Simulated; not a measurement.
# Ta: stress in a strained cell

Aim: deform Ta (equal xx and yy strain of +2 %) and compute stress, forces and field gradients with LAPW, PAW and all-electron datasets made for the crystal.

Method: DFT PBEsol, scalar-relativistic.

## (1) Starting point

The structure is cubic, space group Fm-3m (No. 225). Conventional cell: a = 4.220 Å, b = 4.220 Å, c = 4.220 Å, α = 90.00°, β = 90.00°, γ = 90.00°. Ta (site symmetry m-3m) is surrounded by 12 Ta at 2.98 Å.

As a file:

```cif
data_structure
_symmetry_space_group_name_H-M 'Fm-3m'
_symmetry_Int_Tables_number 225
_cell_length_a 4.2200
_cell_length_b 4.2200
_cell_length_c 4.2200
_cell_angle_alpha 90.000
_cell_angle_beta 90.000
_cell_angle_gamma 90.000
_cell_volume 75.15
loop_
_atom_site_label
_atom_site_type_symbol
_atom_site_symmetry_multiplicity
_atom_site_Wyckoff_symbol
_atom_site_fract_x
_atom_site_fract_y
_atom_site_fract_z
_atom_site_occupancy
Ta1 Ta 4 a 0.00000 0.00000 0.00000 1
```

The file gives the conventional cell by its symmetry; the runs use the cell typed in the input.

## (2) The deformed structure

Space group Fm-3m before, I4/mmm after.

## (3) Full-potential LAPW

The input, input.yaml:

```yaml
crystal:
  lattice:
    - [0.0, 2.1522, 2.11]
    - [2.1522, 0.0, 2.11]
    - [2.1522, 2.1522, 0.0]
  atoms:
    - { symbol: Ta, position: [0.0, 0.0, 0.0] }
kpoints:
  mp_grid: { grid: [17, 17, 17] }
  band_path:
    path:
      - [0.0, 0.0, 0.0]
      - [0.0, 0.5, 0.5]
      - [0.25, 0.75, 0.5]
      - [0.0, 0.5, 0.0]
      - [0.0, 0.0, 0.0]
      - [0.5, 0.5, 0.0]
      - [0.38005, 0.61995, 0.0]
      - [-0.38005, 0.38005, 0.0]
      - [0.0, 0.0, 0.0]
    npoints: 5
scf:
  occupations: { method: fermi_dirac, width: 0.05 }
hamiltonian:
  xc: pbesol
  pseudopotentials: { kind: all_electron, lapw: { basis_error: 0.001 } }
output:
  forces: true
  stress: true
  eigenvalues: true
```

Started as:

```bash
$ dft run input.yaml --threads 1 --pin off --max-ram 3072MiB --backend cpu --events-out ev --progress --plain --runs-dir out
```

The program printed, shortened:

```text
LAPW: plane waves up to 7.736 Å⁻¹, error target 1.0e-3 eV per atom; small_component_spin mean_spin; Ta in spheres of 1.507 Å, 37 of its electrons in bands, Dirac shells []
[...]
Pseudopotentials: kind: all_electron
Pseudopotential: Ta, LAPW, valence charge 37, Koelling and Harmon's equation, gaussian nucleus
Functional definition: PBEsol
[...]
Crystal: 1 atoms, lattice volume = 19.547 Å³
Basis set: ecut = 228.03354912419684 eV, 169 PW (Γ), exchange–correlation at level 2
Bands: 23, of which v1, the nominal top of the filled ones, is band 19 counted from 1 (18 counted from 0)
Symmetry: 16 space group operations
Space group: I4/mmm (ITA 139), of the structure as read, at distance tolerance 2.7e-5 Å
k-points: 405 of 4913
[...]
SCF iter   1: F=—  HF=-424443.255025 eV  |F-HF|=—  |Δ(HF+E_count)|=         —  Δρ=2.72e-2  dr2=8.92e-2  ethr=2.40e-4  ⟨swp⟩=3.0  Hψ=58812  notcnv=0
[...]
the basis was enlarged: its passes take 268.3 KiB over the memory plan, 1 of 1 planned eigensolver slots
[...]
SCF iter   8: F=-424443.063060 eV  HF=-424443.063060 eV  |F-HF|=3.56e-8  |Δ(HF+E_count)|=   4.15e-7  Δρ=2.07e-5  dr2=8.33e-8  ethr=5.21e-9  ⟨swp⟩=2.0  Hψ=27498  notcnv=0
[...]
NSCF: frozen V_eff on 41 k-points
SCF converged after 8 iterations
Free energy (F): -424443.063060 eV
[...]
E sigma→0 (E₀):  -424443.057934 eV
Entropy (-TS):   -0.010252 eV (-10.252 meV/atom)
Fermi energy:    22.837883 eV
[...]
--- Forces (eV/Å), atoms counted from 1 ---
  atom   1  Ta     0.00000000     0.00000000    -0.00000000
[...]
--- Stress (GPa, compression-positive) ---
      -11.954352       0.000000       0.000000
        0.000000     -11.954352       0.000000
        0.000000       0.000000     -14.012163
  P = ⅓ Tr σ = -12.6403 GPa (-126.403 kbar)
--- Band table (eV; the first three rows and the last of 405) ---
  k-point 0: bands = ["-193.5451", "-193.5398", "-193.5220", "-193.5219", "-193.5219", "-44.8015", "-10.8437", "-10.8437", "-10.8431", "3.3834", "3.3847", "3.3847", "3.3913", "3.4389", "3.4389", "3.4433", "14.8877", "23.2070", "23.2070", "23.4493", "25.9417", "26.2774", "34.9068"]
[...]
```

Wall time 35 s (1 thread of Intel Xeon Platinum 8488C (Sapphire Rapids), shared host); peak memory 0.65 GiB.

In short: pressure -12.64 GPa; no gap.

## (4) PAW with frozen cores

The input, input.yaml:

```yaml
crystal:
  lattice:
    - [0.0, 2.1522, 2.11]
    - [2.1522, 0.0, 2.11]
    - [2.1522, 2.1522, 0.0]
  atoms:
    - { symbol: Ta, position: [0.0, 0.0, 0.0] }
kpoints:
  mp_grid: { grid: [17, 17, 17] }
scf:
  occupations: { method: fermi_dirac, width: 0.05 }
hamiltonian:
  xc: pbesol
  pseudopotentials: { kind: paw }
output:
  forces: true
  stress: true
  eigenvalues: true
  efg: { contact_densities: true }
  write_density: true
  write_potential: true
  elf: true
  volumetric_format: npy
```

Started as:

```bash
$ dft run input.yaml --threads 1 --pin off --max-ram 3072MiB --backend cpu --events-out ev --progress --plain --runs-dir out
```

The program printed, shortened:

```text
Ta: output.efg is read without spin–orbit coupling, which moves field gradients at and beside such atoms by some per cent and up to a factor of two; PAW files take it under magnetization.noncollinear and magnetization.spin_orbit
[...]
Pseudopotentials: kind: paw
Pseudopotential: Ta, paw, valence charge 13, recommended cutoff 420 eV (normal)
[... 1 set-up line as earlier in the session ...]
[...]
Crystal: 1 atoms, lattice volume = 19.547 Å³
Basis set: ecut = 420 eV, 363 PW (Γ), exchange–correlation on 48×48×48 points (8 copies of the dense FFT grid, shifted against one another)
Bands: 11, of which v1, the nominal top of the filled ones, is band 7 counted from 1 (6 counted from 0)
[... 2 set-up lines as earlier in the session ...]
k-points: 405 of 4913
[...]
SCF converged after 6 iterations
Free energy (F): -9806.185174 eV
[...]
E sigma→0 (E₀):  -9806.180051 eV
Entropy (-TS):   -0.010246 eV (-10.246 meV/atom)
Fermi energy:    17.155487 eV
[...]
--- Forces (eV/Å), atoms counted from 1 ---
  atom   1  Ta    -0.00000000     0.00000000     0.00000000
[...]
--- Stress (GPa, compression-positive) ---
      -12.023115       0.000000       0.000000
        0.000000     -12.023115       0.000000
        0.000000       0.000000     -14.061664
  P = ⅓ Tr σ = -12.7026 GPa (-127.026 kbar)
--- PAW observables at the nuclei: V_zz in 10²¹ V/m², potentials from the cell's mean, atoms counted from 1 ---
  atom   1  Ta V_zz =    +2.284469   η = 0.0000   by run symmetry: allowed
            electrostatic potential = -14499.097798 V   contact ρ = 8144253.286824 e/Å³
--- Band table (eV; the first three rows and the last of 405) ---
  k-point 0: bands = ["-50.4859", "-16.5235", "-16.5235", "-16.5232", "9.2081", "17.5273", "17.5273", "17.7697", "20.2619", "20.5972", "29.2511"]
[...]
```

Run time: 6 s. Hardware: 1 thread of Intel Xeon Platinum 8488C (Sapphire Rapids), shared host; peak memory 0.49 GiB.

In short: pressure -12.70 GPa; no gap; Vzz Ta 2.28 (η = 0.00) (10²¹ V/m²).

The fields are shown in the conventional cell of this run's space group, carried over from its grid by interpolation.

Density in a lattice plane of the grid's cell (edges 3.04 and 4.22 Å, at 0.000 of the third edge), which holds Ta.

Ten even steps from ' ' (0.16 e/Å³) to '@' (4.40 e/Å³):
```
%%@@@@%%++::              ::++%%@@@@
@@@@%%**--..              ..--**%%@@
****++--..                  ..--++**
::::....                      ....::
                                    
                                    
                                    
                                    
                                    
                                    
                                    
                                    
                                    
                                    
                                    
::::....                      ....::
****++--..                  ..--++**
@@@@%%**--..              ..--**%%@@
%%@@@@%%++::              ::++%%@@@@
**%%@@%%**--..          ..--**%%@@%%
```
Columns run along the first of these edges and rows up along the second, over one cell in 18 and 20 even steps from the bottom left corner. Atoms in the plane (fractional): Ta at (0.00, 0.00).

ELF in the same plane.

Ten even steps from '0' (0.00) to '9' (0.71):
```
247996324542369974
789985335653358998
999754357775345799
665433568986533456
222234689998643222
222356788988765322
444566777777766544
666666666666666666
777665555555556677
777665544444556677
777665555555556677
666666666666666666
444566777777766544
222356788988765322
222234689998643222
665433568986533456
999754357775345799
789985335653358998
247996324542369974
016997323432379961
```
Columns run along the first of these edges and rows up along the second, over one cell in 18 and 20 even steps from the bottom left corner. Atoms in the plane (fractional): Ta at (0.00, 0.00).

Both are smooth fields of the valence electrons: close to the nuclei they are not physical.

Maxima of ELF outside the ion cores: 0.68 between the atoms, 1.8 Å from Ta.

## (5) Datasets made for this crystal

Edit input.yaml of step 4 so:

```diff
@@ -13,3 +13,3 @@
   xc: pbesol
-  pseudopotentials: { kind: paw }
+  pseudopotentials: { kind: all_electron, datasets: crystal }
 output:
@@ -19,5 +19 @@
   efg: { contact_densities: true }
-  write_density: true
-  write_potential: true
-  elf: true
-  volumetric_format: npy
```

Started as:

```bash
$ dft run input.yaml --threads 1 --pin off --max-ram 3072MiB --backend cpu --events-out ev --progress --plain --runs-dir out
```

The program printed, shortened:

```text
[...]
Ta: output.efg is read without spin–orbit coupling, which moves field gradients at and beside such atoms by some per cent and up to a factor of two; PAW files take it under magnetization.noncollinear and magnetization.spin_orbit
[...]
[... 1 set-up line as earlier in the session ...]
Pseudopotential: Ta, paw, valence charge 27, recommended cutoff 240 eV (normal), Koelling and Harmon's equation, gaussian nucleus
[... 1 set-up line as earlier in the session ...]
[...]
Crystal: 1 atoms, lattice volume = 19.547 Å³
Basis set: ecut = 240 eV, 169 PW (Γ), exchange–correlation on 32×32×32 points (8 copies of the dense FFT grid, shifted against one another)
Bands: 11, of which v1, the nominal top of the filled ones, is band 7 counted from 1 (6 counted from 0)
[... 2 set-up lines as earlier in the session ...]
k-points: 405 of 4913
[...]
Fermi energy:    22.837806 eV
[...]
  The terms above E_closure are by the made datasets' own strengths, without shells solved beside the bands.
--- Forces (eV/Å), atoms counted from 1 ---
  atom   1  Ta    -0.00000000     0.00000000    -0.00000000
[...]
--- Stress (GPa, compression-positive) ---
      -11.956250       0.000000       0.000000
        0.000000     -11.956250       0.000000
        0.000000       0.000000     -14.014551
  P = ⅓ Tr σ = -12.6424 GPa (-126.424 kbar)
  It holds what live shells' own plane waves past their cutoff add
--- PAW observables at the nuclei: V_zz in 10²¹ V/m², potentials from the cell's mean, atoms counted from 1 ---
  atom   1  Ta V_zz =    +2.190903   η = 0.0000   by run symmetry: allowed
            electrostatic potential = -14496.369209 V   contact ρ = 8140274.290909 e/Å³
--- Band table (eV; the first three rows and the last of 405) ---
  k-point 0: bands = ["-44.8018", "-10.8439", "-10.8439", "-10.8432", "14.8877", "23.2069", "23.2069", "23.4492", "25.9417"]
[...]
```

Run time: 31 s. Hardware: 1 thread of Intel Xeon Platinum 8488C (Sapphire Rapids), shared host; peak memory 0.91 GiB.

In short: pressure -12.64 GPa; no gap; Vzz Ta 2.19 (η = 0.00) (10²¹ V/m²).

## (6) Side by side

Stress (GPa, compression positive):

```tsv
method	xx	yy	zz	yz	xz	xy
LAPW	-11.95	-11.95	-14.01	0.00	0.00	0.00
PAW	-12.02	-12.02	-14.06	0.00	0.00	0.00
crystal datasets	-11.96	-11.96	-14.01	0.00	0.00	0.00
```

```
          method  pressure (GPa)  Vzz Ta (10²¹ V/m²)  SCF cycles, all passes
            LAPW          -12.64                   –                       8
             PAW          -12.70                2.28                       6
crystal datasets          -12.64                2.19                       8
```

## (7) What came out

| quantity | value |
| --- | --- |
| pressure | LAPW -12.64, PAW -12.70, crystal datasets -12.64 GPa |
| largest shear or deviatoric stress (LAPW) | 1.37 GPa |

The largest part of the stress beyond the pressure is 1.37 GPa in size, in the zz component. No run of the undeformed cell stands beside it, so the pressure holds what the given cell had before the change. PAW: stress within 0.07 GPa of LAPW. Crystal datasets: stress within 0.01 GPa of LAPW. Spin-orbit coupling is left out, though the cell holds Ta; in elements this heavy it can shift bands and gaps by tenths of an eV.
